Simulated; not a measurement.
# Zr3ZnN: what a guessed cell relaxes into

The task: take a trial cell of Zr3ZnN to zero force and stress.

Program: an electronic-structure code. Level of theory: DFT PBE, scalar-relativistic, plane waves, PAW. These are calculated values, not measurements.

## Step 1: The structure to begin with

Symmetry: Pm-3m, No. 221, cubic system. The conventional cell has a = 4.310 Å, b = 4.310 Å, c = 4.310 Å, α = 90.00°, β = 90.00°, γ = 90.00°. Zr (site symmetry 4/mmm) is surrounded by 2 Zn at 2.15 Å and 8 Zr at 3.05 Å and 4 N at 3.05 Å. Zn (site symmetry m-3m) is surrounded by 6 Zr at 2.15 Å. Around N (site symmetry m-3m) lie 12 Zr at 3.05 Å.

Coordinates:

```xyz
5
Lattice="4.3099 0.0000 0.0000 0.0000 4.3099 0.0000 0.0000 0.0000 4.3099" Properties=species:S:1:pos:R:3 pbc="T T T"
Zr    2.1550    2.1550    0.0000
Zr    2.1550    0.0000    2.1550
Zr    0.0000    2.1550    2.1550
Zn    2.1550    2.1550    2.1550
N     0.0000    0.0000    0.0000
```

A structure generator made this guess: species swapped into a database cell of CsEuCl3 (Pm-3m, No. 221), with N on the Cs sites, Zn on the Eu sites and Zr on the Cl sites. The dimensions are guesses.

## Step 2: Probe: one point on a coarse mesh

Contents of input.yaml:

```yaml
crystal:
  lattice:
    - [4.30993711, 0.0, 0.0]
    - [0.0, 4.30993711, 0.0]
    - [0.0, 0.0, 4.30993711]
  atoms:
    - { symbol: Zr, position: [0.5, 0.5, 0.0] }
    - { symbol: Zr, position: [0.5, 0.0, 0.5] }
    - { symbol: Zr, position: [0.0, 0.5, 0.5] }
    - { symbol: Zn, position: [0.5, 0.5, 0.5] }
    - { symbol: "N", position: [0.0, 0.0, 0.0] }
basis:
  ecutwfc: 420
kpoints:
  mp_grid: { grid: [4, 4, 4] }
hamiltonian:
  xc: pbe
scf:
  occupations: { method: gaussian, width: 0.1 }
  lower_state_search: "off"
output:
  forces: true
  stress: true
  eigenvalues: true
```

On the command line:

```console
dft run input.yaml --threads 1 --pin off --max-ram 2560MiB --backend cpu --events-out ev --progress --plain --runs-dir out
```

Log:

```text
[... 36 lines left out ...]
SCF 1 converged in 8 iterations: F = -16241.492892 eV  dr2 = 1.10e-8
SCF converged after 8 iterations
Free energy (F): -16241.492892 eV
Harris-Foulkes:  -16241.492892 eV  (|F-HF|=2.07e-9)
Internal energy: -16241.463312 eV  (E = F + TS)
E sigma→0 (E₀):  -16241.478102 eV
Entropy (-TS):   -0.029580 eV (-5.916 meV/atom)
Fermi energy:    15.370691 eV
--- Per-component energies (eV) ---
  E_band       = -134.676787
  E_kinetic    = 1290.989612
  E_local      = -4212.533380  (includes V_loc(G=0)·N_el)
  E_nonlocal   = 899.230239
  E_hartree    = 1620.311934
  E_xc         = -695.599162
  E_vxc        = -718.664168  (∫ρ·V_xc dr)
  E_paw        = -10804.962119  (= ΣΔE_a)
  E_vpaw       = -634.321020  (= ΣTr[D̂ρ^β])
  E_aug_tail   = -0.000151  (compensation charges beyond the density's cutoff)
  E_ewald      = -4338.900286
  E_smearing   = -0.029580  (= −TS)
  E_closure    = 0.000000  (closes the sum)
  Σ components = -16241.492892   (vs F -16241.492892, Δ=0.00e0)
--- Forces (eV/Å), atoms counted from 1 ---
  atom   1  Zr    -0.00000000    -0.00000000     0.00000000
  atom   2  Zr     0.00000000    -0.00000000     0.00000000
  atom   3  Zr     0.00000000     0.00000000     0.00000000
  atom   4  Zn     0.00000000    -0.00000000     0.00000000
  atom   5  N     -0.00000000    -0.00000000     0.00000000
  max |Σ_I F_I| component: 9.48e-29 eV/Å
--- Stress (GPa, compression-positive) ---
       61.112142       0.000000       0.000000
       -0.000000      61.112142      -0.000000
        0.000000       0.000000      61.112142
  P = ⅓ Tr σ = 61.1121 GPa (611.121 kbar)
--- Band table (eV; the first three rows and the last of 10) ---
  k-point 0: bands = ["-33.4643", "-33.1842", "-33.1842", "-12.2524", "-12.2524", "-12.2524", "-11.2498", "-11.2498", "-11.2498", "-11.0690", "-11.0690", "-11.0690", "2.0610", "4.7507", "4.7507", "4.8077", "4.8077", "4.8077", "7.1987", "13.1816", "13.1816", "13.1816", "13.4387", "13.4387", "13.5678", "13.8958", "13.8958", "13.8958", "18.0071", "18.0071", "18.0071", "19.2699"]
  k-point 1: bands = ["-33.4274", "-33.2157", "-33.1838", "-12.1991", "-12.1823", "-12.1823", "-11.2945", "-11.2945", "-11.2651", "-11.2629", "-11.1139", "-11.1139", "2.1672", "4.7524", "4.8145", "4.9614", "4.9614", "4.9972", "7.9786", "11.6330", "12.7502", "12.7502", "14.0835", "14.0963", "14.1168", "14.3145", "14.3145", "15.2303", "16.4965", "17.4235", "17.6414", "17.6414"]
  k-point 2: bands = ["-33.3718", "-33.2659", "-33.1834", "-12.1118", "-12.0962", "-12.0962", "-11.4910", "-11.3736", "-11.3736", "-11.2759", "-11.1401", "-11.1401", "2.2761", "4.7542", "4.8213", "5.1212", "5.1212", "5.1634", "9.3108", "11.1030", "12.4844", "12.4844", "13.6965", "14.3286", "14.6683", "14.6683", "15.2060", "15.4412", "15.7052", "16.5655", "16.5655", "16.8384"]
  k-point 9: bands = ["-33.2635", "-33.2635", "-33.2635", "-13.0547", "-11.8529", "-11.8529", "-11.8529", "-11.5918", "-11.5918", "-10.8992", "-10.8992", "-10.8992", "2.2263", "5.3738", "5.3738", "5.3738", "5.8851", "5.8851", "10.9593", "10.9593", "10.9593", "12.6537", "12.6537", "12.6537", "14.2900", "14.7732", "15.5932", "15.5932", "15.5932", "16.4762", "16.4762", "16.4762"]
```

Run time: 3.3 s. Hardware: 1 thread of Intel Xeon at 2.70GHz, shared host; peak memory 0.38 GiB.

From the probe: pressure 61.1 GPa, largest force 0.00 eV/Å, gap on this mesh none (metal). A cheap, loose relaxation comes first.

## Step 3: Rough relaxation on the coarse mesh

Edit input.yaml of step 2 so:

```diff
@@ -24 +24,6 @@
   eigenvalues: true
+relax:
+  adjacent_minimum: "off"
+  f_tol: 0.04
+  max_steps: 70
+  cell: { stress_tol: 0.4 }
```

On the command line:

```console
dft run input.yaml --threads 1 --pin off --max-ram 2560MiB --backend cpu --events-out ev --progress --plain --runs-dir out
```

Log:

```text
Warning: RAYON_NUM_THREADS=1 ignored (pool sized by the plan → 1); use --threads N
Engine: dft, x86_64-unknown-linux-gnu
Pseudopotentials: kind: paw
Pseudopotential: Zr, paw, valence charge 12, recommended cutoff 420 eV (normal), Zr.paw
Pseudopotential: Zn, paw, valence charge 12, recommended cutoff 420 eV (normal), Zn.paw
Pseudopotential: N, paw, valence charge 5, recommended cutoff 420 eV (normal), N.paw
Functional definition: PBE
  parameter kappa = 0.804
  parameter beta = 0.06672455060314922
  exchange = pbe_x(kappa = kappa, mu = beta*pi^2/3)
  correlation = pbe_c(beta = beta)
Crystal: 5 atoms, lattice volume = 80.059 Å³
Basis set: ecut = 420 eV, 1551 PW (Γ), exchange–correlation on 60×60×60 points (8 copies of the dense FFT grid, shifted against one another)
Bands: 32, of which v1, the nominal top of the filled ones, is band 27 counted from 1 (26 counted from 0)
Symmetry: 48 space group operations
Space group: Pm-3m (ITA 221), of the structure as read, at distance tolerance 4.3e-5 Å
k-points: 10 of 64
Non-local potential: Zr, projectors of the file, l = 0: 3, l = 1: 2, l = 2: 2, l = 3: 2
Non-local potential: Zn, projectors of the file, l = 0: 2, l = 1: 2, l = 2: 3, l = 3: 1
Non-local potential: N, projectors of the file, l = 0: 2, l = 1: 2, l = 2: 1
PAW form: soft (Blöchl's): semilocal exchange-correlation on the pseudo side does not see the compensation charge
PAW one-centre angular grid: Zr, 590 points (default); XC on 64 Gauss nodes
PAW one-centre angular grid: Zn, 590 points (default); XC on 64 Gauss nodes
PAW one-centre angular grid: N, 110 points (default); XC on 64 Gauss nodes
Initial density: superposition of atomic densities (neutral atoms: chi_scale 0, normalization atom), corrected by the library's trained network
Initial wavefunctions: pseudopotential atomic-orbital guess
Functional: x = pbe(κ = 0.804, μ = 0.2195149727645171), c = pbe(β = 0.06672455060314922)
SCF iter   1: F=—  HF=-16241.532156 eV  |F-HF|=—  |Δ(HF+E_count)|=         —  Δρ=1.14e-2  dr2=1.73e-1  ethr=1.77e-3  ⟨swp⟩=4.5  Hψ=1285  notcnv=0
preconditioner: auto → Kerker (q_TF=auto, 2.547 Å⁻¹)  [metal: Δε(μ)=0.051 eV  Ē_g=15.218 eV  σ=0.100 eV  W_gap=0.28  n_scr=26 (ndim 8)  ℏωp=28.5 eV  f_vac=0.000  D(μ)=5.50/eV (n_scr^D=56)]
SCF iter   2: F=—  HF=-16241.506730 eV  |F-HF|=—  |Δ(HF+E_count)|=   2.54e-2  Δρ=6.23e-3  dr2=5.84e-2  ethr=3.26e-4  ⟨swp⟩=1.0  Hψ=400  notcnv=0
SCF iter   3: F=—  HF=-16241.493434 eV  |F-HF|=—  |Δ(HF+E_count)|=   1.33e-2  Δρ=1.41e-3  dr2=2.73e-3  ethr=1.10e-4  ⟨swp⟩=2.9  Hψ=579  notcnv=0
SCF iter   4: F=—  HF=-16241.492964 eV  |F-HF|=—  |Δ(HF+E_count)|=   4.70e-4  Δρ=1.10e-3  dr2=5.66e-4  ethr=5.16e-6  ⟨swp⟩=2.0  Hψ=446  notcnv=0
SCF iter   5: F=—  HF=-16241.492838 eV  |F-HF|=—  |Δ(HF+E_count)|=   1.26e-4  Δρ=2.67e-4  dr2=4.68e-5  ethr=1.07e-6  ⟨swp⟩=2.1  Hψ=433  notcnv=0  defer=1
SCF iter   6: F=—  HF=-16241.492892 eV  |F-HF|=—  |Δ(HF+E_count)|=   5.38e-5  Δρ=5.71e-5  dr2=3.98e-6  ethr=8.83e-8  ⟨swp⟩=2.4  Hψ=463  notcnv=0  defer=1
SCF iter   7: F=—  HF=-16241.492892 eV  |F-HF|=—  |Δ(HF+E_count)|=   3.27e-7  Δρ=2.23e-5  dr2=2.45e-7  ethr=7.50e-9  ⟨swp⟩=2.0  Hψ=446  notcnv=0  defer=1
SCF iter   8: F=-16241.492892 eV  HF=-16241.492892 eV  |F-HF|=2.07e-9  |Δ(HF+E_count)|=   2.52e-8  Δρ=3.90e-6  dr2=1.10e-8  ethr=1.89e-10  ⟨swp⟩=5.7  Hψ=1241  notcnv=0
SCF 1 converged in 8 iterations: F = -16241.492892 eV  dr2 = 1.10e-8
relax step   1: F+E_penalty+E_count = -16241.49289200 eV  Δ(F+E_penalty+E_count) = +0.000e0 eV  max|allowed force component| = 1.906e-29 eV/Å  Δτ_max = 0.0000 Å  P = +61.112 GPa  Ω = 80.059 Å³  (8 SCF iters, dr2 threshold 1.00e-7 eV, accepted)
Crystal: 5 atoms, lattice volume = 92.348 Å³
Basis set: ecut = 420 eV, 1839 PW (Γ), exchange–correlation on 60×60×60 points (8 copies of the dense FFT grid, shifted against one another)
Initial density: handed on by an earlier stage of this run
Initial wavefunctions: those handed on with the density
SCF iter   1: F=—  HF=-16245.230432 eV  |F-HF|=—  |Δ(HF+E_count)|=         —  Δρ=3.85e-2  dr2=2.97e0  ethr=3.10e-3  ⟨swp⟩=8.0  Hψ=1353  notcnv=0
preconditioner: auto → Kerker (q_TF=auto, 2.487 Å⁻¹)  [metal: Δε(μ)=0.052 eV  Ē_g=6.747 eV  σ=0.100 eV  W_gap=0.28  n_scr=26 (ndim 8)  ℏωp=20.8 eV  f_vac=0.000  D(μ)=5.71/eV (n_scr^D=56)]
SCF iter   2: F=—  HF=-16244.942985 eV  |F-HF|=—  |Δ(HF+E_count)|=   2.87e-1  Δρ=1.55e-2  dr2=6.58e-1  ethr=3.10e-3  ⟨swp⟩=1.8  Hψ=422  notcnv=0
SCF iter   3: F=—  HF=-16244.855525 eV  |F-HF|=—  |Δ(HF+E_count)|=   8.75e-2  Δρ=4.76e-3  dr2=2.75e-2  ethr=1.24e-3  ⟨swp⟩=2.0  Hψ=403  notcnv=0  defer=1
SCF iter   4: F=—  HF=-16244.855942 eV  |F-HF|=—  |Δ(HF+E_count)|=   4.17e-4  Δρ=5.22e-3  dr2=2.29e-2  ethr=5.19e-5  ⟨swp⟩=2.1  Hψ=563  notcnv=0  defer=2
SCF iter   5: F=—  HF=-16244.848379 eV  |F-HF|=—  |Δ(HF+E_count)|=   7.56e-3  Δρ=9.79e-4  dr2=1.96e-3  ethr=4.32e-5  ⟨swp⟩=2.0  Hψ=456  notcnv=0  defer=2
SCF iter   6: F=—  HF=-16244.848376 eV  |F-HF|=—  |Δ(HF+E_count)|=   3.52e-6  Δρ=5.07e-4  dr2=3.66e-4  ethr=3.70e-6  ⟨swp⟩=2.1  Hψ=389  notcnv=0  defer=2
SCF iter   7: F=—  HF=-16244.848524 eV  |F-HF|=—  |Δ(HF+E_count)|=   1.48e-4  Δρ=9.03e-5  dr2=1.05e-5  ethr=6.90e-7  ⟨swp⟩=1.8  Hψ=351  notcnv=0  defer=2
SCF iter   8: F=—  HF=-16244.848523 eV  |F-HF|=—  |Δ(HF+E_count)|=   1.43e-6  Δρ=2.54e-5  dr2=1.19e-6  ethr=1.99e-8  ⟨swp⟩=2.2  Hψ=488  notcnv=0  defer=2
SCF iter   9: F=-16244.848523 eV  HF=-16244.848523 eV  |F-HF|=4.05e-8  |Δ(HF+E_count)|=   1.48e-7  Δρ=5.53e-6  dr2=2.39e-8  ethr=9.43e-10  ⟨swp⟩=5.5  Hψ=1309  notcnv=0
SCF 2 converged in 9 iterations: F = -16244.848523 eV  dr2 = 2.39e-8
relax step   2: F+E_penalty+E_count = -16244.84852268 eV  Δ(F+E_penalty+E_count) = -3.356e0 eV  max|allowed force component| = 1.281e-29 eV/Å  Δτ_max = 0.0000 Å  P = +29.596 GPa  Ω = 92.348 Å³  energy of the carried Pulay correction = -1.529e-2 eV  (9 SCF iters, dr2 threshold 5.00e-7 eV, accepted)
Crystal: 5 atoms, lattice volume = 105.834 Å³
Basis set: ecut = 420 eV, 2103 PW (Γ), exchange–correlation on 60×60×60 points (8 copies of the dense FFT grid, shifted against one another)
SCF iter   1: F=—  HF=-16246.713948 eV  |F-HF|=—  |Δ(HF+E_count)|=         —  Δρ=3.47e-2  dr2=2.84e0  ethr=3.10e-3  ⟨swp⟩=7.8  Hψ=1275  notcnv=0
preconditioner: auto → Kerker (q_TF=auto, 2.431 Å⁻¹)  [metal: Δε(μ)=0.068 eV  Ē_g=6.202 eV  σ=0.100 eV  W_gap=0.36  n_scr=26 (ndim 8)  ℏωp=19.4 eV  f_vac=0.000  D(μ)=9.02/eV (n_scr^D=92)]
SCF iter   2: F=—  HF=-16246.466224 eV  |F-HF|=—  |Δ(HF+E_count)|=   2.48e-1  Δρ=1.28e-2  dr2=5.47e-1  ethr=3.10e-3  ⟨swp⟩=1.7  Hψ=417  notcnv=0
SCF iter   3: F=—  HF=-16246.402514 eV  |F-HF|=—  |Δ(HF+E_count)|=   6.37e-2  Δρ=4.74e-3  dr2=2.57e-2  ethr=1.03e-3  ⟨swp⟩=2.0  Hψ=397  notcnv=0  defer=1
SCF iter   4: F=—  HF=-16246.399254 eV  |F-HF|=—  |Δ(HF+E_count)|=   3.26e-3  Δρ=4.52e-3  dr2=2.22e-2  ethr=4.85e-5  ⟨swp⟩=2.8  Hψ=576  notcnv=0  defer=2
SCF iter   5: F=—  HF=-16246.393003 eV  |F-HF|=—  |Δ(HF+E_count)|=   6.25e-3  Δρ=1.45e-3  dr2=3.17e-3  ethr=4.18e-5  ⟨swp⟩=2.0  Hψ=377  notcnv=0  defer=2
SCF iter   6: F=—  HF=-16246.392280 eV  |F-HF|=—  |Δ(HF+E_count)|=   7.23e-4  Δρ=2.91e-4  dr2=8.79e-5  ethr=5.99e-6  ⟨swp⟩=2.1  Hψ=455  notcnv=0  defer=2
SCF iter   7: F=—  HF=-16246.392151 eV  |F-HF|=—  |Δ(HF+E_count)|=   1.29e-4  Δρ=8.68e-5  dr2=1.37e-5  ethr=1.66e-7  ⟨swp⟩=2.1  Hψ=534  notcnv=0  defer=2
SCF iter   8: F=-16246.392151 eV  HF=-16246.392151 eV  |F-HF|=2.97e-7  |Δ(HF+E_count)|=   1.73e-7  Δρ=1.69e-5  dr2=3.85e-7  ethr=9.43e-10  ⟨swp⟩=4.9  Hψ=1599  notcnv=0
SCF 3 converged in 8 iterations: F = -16246.392151 eV  dr2 = 3.85e-7
relax step   3: F+E_penalty+E_count = -16246.39215084 eV  Δ(F+E_penalty+E_count) = -1.544e0 eV  max|allowed force component| = 1.714e-29 eV/Å  Δτ_max = 0.0000 Å  P = +9.260 GPa  Ω = 105.834 Å³  energy of the carried Pulay correction = -2.977e-2 eV  (8 SCF iters, dr2 threshold 5.00e-7 eV, accepted)
[... 13 lines left out ...]
relax step   4: F+E_penalty+E_count = -16246.63644743 eV  Δ(F+E_penalty+E_count) = -2.443e-1 eV  max|allowed force component| = 4.904e-30 eV/Å  Δτ_max = 0.0000 Å  P = +1.797 GPa  Ω = 113.357 Å³  energy of the carried Pulay correction = -3.699e-2 eV  (8 SCF iters, dr2 threshold 5.00e-7 eV, accepted)
[... 12 lines left out ...]
relax step   5: F+E_penalty+E_count = -16246.64633955 eV  Δ(F+E_penalty+E_count) = -9.892e-3 eV  max|allowed force component| = 1.207e-29 eV/Å  Δτ_max = 0.0000 Å  P = -0.067 GPa  Ω = 115.600 Å³  energy of the carried Pulay correction = -3.904e-2 eV  (7 SCF iters, dr2 threshold 5.00e-7 eV, accepted)
[... 13 lines left out ...]
relax step   6: F+E_penalty+E_count = -16246.81118162 eV  Δ(F+E_penalty+E_count) = -1.648e-1 eV  max|allowed force component| = 1.454e-29 eV/Å  Δτ_max = 0.0000 Å  P = +1.470 GPa  Ω = 115.600 Å³  stress off target by 1.47e0 GPa  SCF on the basis re-selected at this cell (its energy is not comparable with the rows above)  (7 SCF iters)
[... 12 lines left out ...]
relax step   7: F+E_penalty+E_count = -16246.81949901 eV  Δ(F+E_penalty+E_count) = -8.317e-3 eV  max|allowed force component| = 1.094e-29 eV/Å  Δτ_max = 0.0000 Å  P = +0.199 GPa  Ω = 117.460 Å³  energy of the carried Pulay correction = -1.270e-3 eV  (7 SCF iters, dr2 threshold 5.00e-7 eV, accepted)
iter 1 solved again at ethr=9.89e-8 eV; its pass at ethr=3.10e-3 eV (dr2=5.24e-5 eV) is discarded
SCF iter   1: F=—  HF=-16246.820579 eV  |F-HF|=—  |Δ(HF+E_count)|=         —  Δρ=1.52e-4  dr2=1.52e-6  ethr=9.89e-8  ⟨swp⟩=3.0  Hψ=2212  notcnv=0
preconditioner: auto → Kerker (q_TF=auto, 2.389 Å⁻¹)  [metal: Δε(μ)=0.053 eV  Ē_g=5.696 eV  σ=0.100 eV  W_gap=0.29  n_scr=26 (ndim 8)  ℏωp=18.5 eV  f_vac=0.000  D(μ)=11.55/eV (n_scr^D=146)]
SCF iter   2: F=—  HF=-16246.820736 eV  |F-HF|=—  |Δ(HF+E_count)|=   1.56e-4  Δρ=7.75e-5  dr2=3.33e-7  ethr=2.87e-9  ⟨swp⟩=2.0  Hψ=422  notcnv=0
SCF iter   3: F=—  HF=-16246.820783 eV  |F-HF|=—  |Δ(HF+E_count)|=   4.72e-5  Δρ=1.74e-5  dr2=3.34e-8  ethr=6.28e-10  ⟨swp⟩=2.0  Hψ=451  notcnv=0
SCF iter   4: F=—  HF=-16246.820785 eV  |F-HF|=—  |Δ(HF+E_count)|=   1.96e-6  Δρ=5.17e-6  dr2=7.68e-9  ethr=6.30e-11  ⟨swp⟩=2.0  Hψ=445  notcnv=0
iter 5 did not close the SCF: its close was put off for the readings that it lacked (scf_convergence_deferred on its scf_iter line)
SCF iter   5: F=-16246.820785 eV  HF=-16246.820785 eV  |F-HF|=5.44e-9  |Δ(HF+E_count)|=   1.56e-7  Δρ=1.07e-6  dr2=5.07e-10  ethr=1.45e-11  ⟨swp⟩=2.0  Hψ=400  notcnv=0
SCF iter   6: F=-16246.820785 eV  HF=-16246.820785 eV  |F-HF|=2.62e-10  |Δ(HF+E_count)|=   5.30e-9  Δρ=2.40e-7  dr2=4.19e-11  ethr=1.00e-12  ⟨swp⟩=1.9  Hψ=964  notcnv=0
SCF 8 converged in 6 iterations: F = -16246.820785 eV  dr2 = 4.19e-11
relax step   8: F+E_penalty+E_count = -16246.82078492 eV  Δ(F+E_penalty+E_count) = -1.286e-3 eV  max|allowed force component| = 1.937e-29 eV/Å  Δτ_max = 0.0000 Å  P = +0.196 GPa  Ω = 117.460 Å³  stress off target by 1.96e-1 GPa  SCF on the basis re-selected at this cell (its energy is not comparable with the rows above)  (6 SCF iters)
basis re-selected at this cell: Δ(F+E_penalty+E_count) = -1.286e-3 eV, ΔP = -0.003 GPa vs the last step (what re-selecting the basis moved, of the pressure what is left beyond the Pulay correction that the steps carried, after the strain that the cell walked since its last selection, with what the two solves' SCF thresholds leave and, on support functions, any second-order correction that the steps lacked; it is no measure of the basis error at this ecutwfc). This SCF's stress stands 1.96e-1 GPa from its target on what of the cell is left free (relax.cell.stress_tol is 4.00e-1 GPa) and its largest allowed force component is 1.94e-29 eV/Å (relax.f_tol is 4.00e-2 eV/Å): within both
SCF converged after 6 iterations
Free energy (F): -16246.820785 eV
Harris-Foulkes:  -16246.820785 eV  (|F-HF|=2.62e-10)
Internal energy: -16246.763042 eV  (E = F + TS)
E sigma→0 (E₀):  -16246.791913 eV
Entropy (-TS):   -0.057743 eV (-11.549 meV/atom)
Fermi energy:    9.476042 eV
--- Per-component energies (eV) ---
  E_band       = -430.037336
  E_kinetic    = 1241.894803
  E_local      = -4926.446594  (includes V_loc(G=0)·N_el)
  E_nonlocal   = 891.153463
  E_hartree    = 1845.561567
  E_xc         = -678.018086
  E_vxc        = -694.993658  (∫ρ·V_xc dr)
  E_paw        = -10802.454613  (= ΣΔE_a)
  E_vpaw       = -632.768628  (= ΣTr[D̂ρ^β])
  E_aug_tail   = -0.000195  (compensation charges beyond the density's cutoff)
  E_ewald      = -3818.453387
  E_smearing   = -0.057743  (= −TS)
  E_closure    = 0.000000  (closes the sum)
  Σ components = -16246.820785   (vs F -16246.820785, Δ=0.00e0)
--- Forces (eV/Å), atoms counted from 1 ---
  atom   1  Zr    -0.00000000     0.00000000     0.00000000
  atom   2  Zr     0.00000000     0.00000000     0.00000000
  atom   3  Zr     0.00000000     0.00000000    -0.00000000
  atom   4  Zn     0.00000000    -0.00000000     0.00000000
  atom   5  N      0.00000000     0.00000000    -0.00000000
  max |Σ_I F_I| component: 3.22e-30 eV/Å
--- Stress (GPa, compression-positive) ---
        0.196322       0.000000      -0.000000
        0.000000       0.196322       0.000000
       -0.000000       0.000000       0.196322
  P = ⅓ Tr σ = 0.1963 GPa (1.963 kbar)
--- Band table (eV; the first three rows and the last of 10) ---
  k-point 0: bands = ["-40.0475", "-39.9933", "-39.9933", "-18.2040", "-18.2040", "-18.2040", "-18.0278", "-18.0278", "-18.0278", "-17.8817", "-17.8817", "-17.8817", "-2.6659", "1.0753", "1.0753", "1.2537", "1.2537", "1.2537", "2.4637", "7.7485", "8.1527", "8.1527", "8.1527", "8.3816", "8.3816", "8.5729", "8.5729", "8.5729", "11.2815", "11.2815", "11.2815", "11.3525"]
  k-point 1: bands = ["-40.0404", "-39.9998", "-39.9933", "-18.1792", "-18.1792", "-18.1680", "-18.0364", "-18.0364", "-18.0297", "-17.9400", "-17.8995", "-17.8995", "-2.6389", "1.0766", "1.1771", "1.2561", "1.3023", "1.3023", "2.8870", "7.0597", "7.9313", "7.9313", "8.1341", "8.6921", "8.6967", "8.6967", "8.8157", "9.2721", "9.8303", "10.6979", "10.6979", "11.0058"]
  k-point 2: bands = ["-40.0294", "-40.0102", "-39.9932", "-18.1450", "-18.1450", "-18.0817", "-18.0538", "-18.0538", "-18.0486", "-18.0316", "-17.9179", "-17.9179", "-2.6116", "1.0779", "1.2490", "1.2584", "1.3520", "1.3520", "3.5339", "6.7737", "7.3748", "7.7804", "7.7804", "8.7510", "8.7510", "8.8384", "9.4425", "9.5215", "9.8255", "10.2664", "10.2664", "10.7138"]
  k-point 9: bands = ["-40.0100", "-40.0100", "-40.0100", "-18.3433", "-18.1834", "-18.1834", "-18.1834", "-17.9280", "-17.9280", "-17.9280", "-17.8945", "-17.8945", "-2.5968", "1.4413", "1.4413", "1.4413", "1.5086", "1.5086", "6.1462", "6.1462", "6.1462", "6.2358", "7.7564", "7.7564", "7.7564", "9.0738", "9.8106", "9.8106", "9.8106", "10.3644", "10.3644", "10.3644"]
--- Relaxed structure (6 steps of the walk, 6 accepted, 2 SCFs on fresh bases) ---
  F+E_penalty+E_count = -16246.82078492 eV   max|allowed force component| = 1.937e-29 eV/Å   (the final SCF, on the basis selected at the relaxed cell)
  cell:  # Å, volume = 117.4598 Å³
    - [4.897372172679187, 5.139825539083436e-33, 2.311115933264683e-33]
    - [1.1302801361122589e-32, 4.897372172679187, -5.135813185032629e-34]
    - [1.2839532962581571e-33, -5.135813185032629e-34, 4.897372172679187]
  atoms:
    - { symbol: Zr, position: [0.5, 0.5, -3.4910782463242065e-38] }
    - { symbol: Zr, position: [0.5, -4.305663171590793e-37, 0.5] }
    - { symbol: Zr, position: [2.9383241929291797e-37, 0.5, 0.5] }
    - { symbol: Zn, position: [0.5, 0.5, 0.5] }
    - { symbol: N, position: [4.68386331560118e-37, -4.887509545558845e-37, -1.5128005735205979e-37] }
```

Run time: 36 s. Hardware: 1 thread of Intel Xeon at 2.70GHz, shared host; peak memory 0.43 GiB.

Relaxation path:

```
step  E - E(step 1) (eV/cell)  largest force component (eV/Å)  pressure (GPa)  volume (Å³)
   1                   0.0000                          0.0000           61.11        80.06
   2                  -3.3556                          0.0000           29.60        92.35
   3                  -4.8993                          0.0000            9.26       105.83
   4                  -5.1436                          0.0000            1.80       113.36
   5                  -5.1534                          0.0000           -0.07       115.60
   6                  -5.3183                          0.0000            1.47       115.60
   7                  -5.3266                          0.0000            0.20       117.46
   8                  -5.3279                          0.0000            0.20       117.46
```

Step 1 is the start. Steps 6, 8 each repeat the geometry before them on a plane-wave basis chosen anew, so the energy can jump there without any move.

|  | before | after | change |
| --- | --- | --- | --- |
| a (Å) | 4.310 | 4.897 | +13.6 % |
| b (Å) | 4.310 | 4.897 | +13.6 % |
| c (Å) | 4.310 | 4.897 | +13.6 % |
| volume (Å³/atom) | 16.01 | 23.49 | +46.7 % |
| shortest distance (Å) | 2.155 | 2.449 | +13.6 % |
| space group (0.01 Å) | Pm-3m | Pm-3m | same |

Forces and stress were held to the start's 48 operations: a distortion of lower symmetry was not tested.

[end of part 1 of 2]
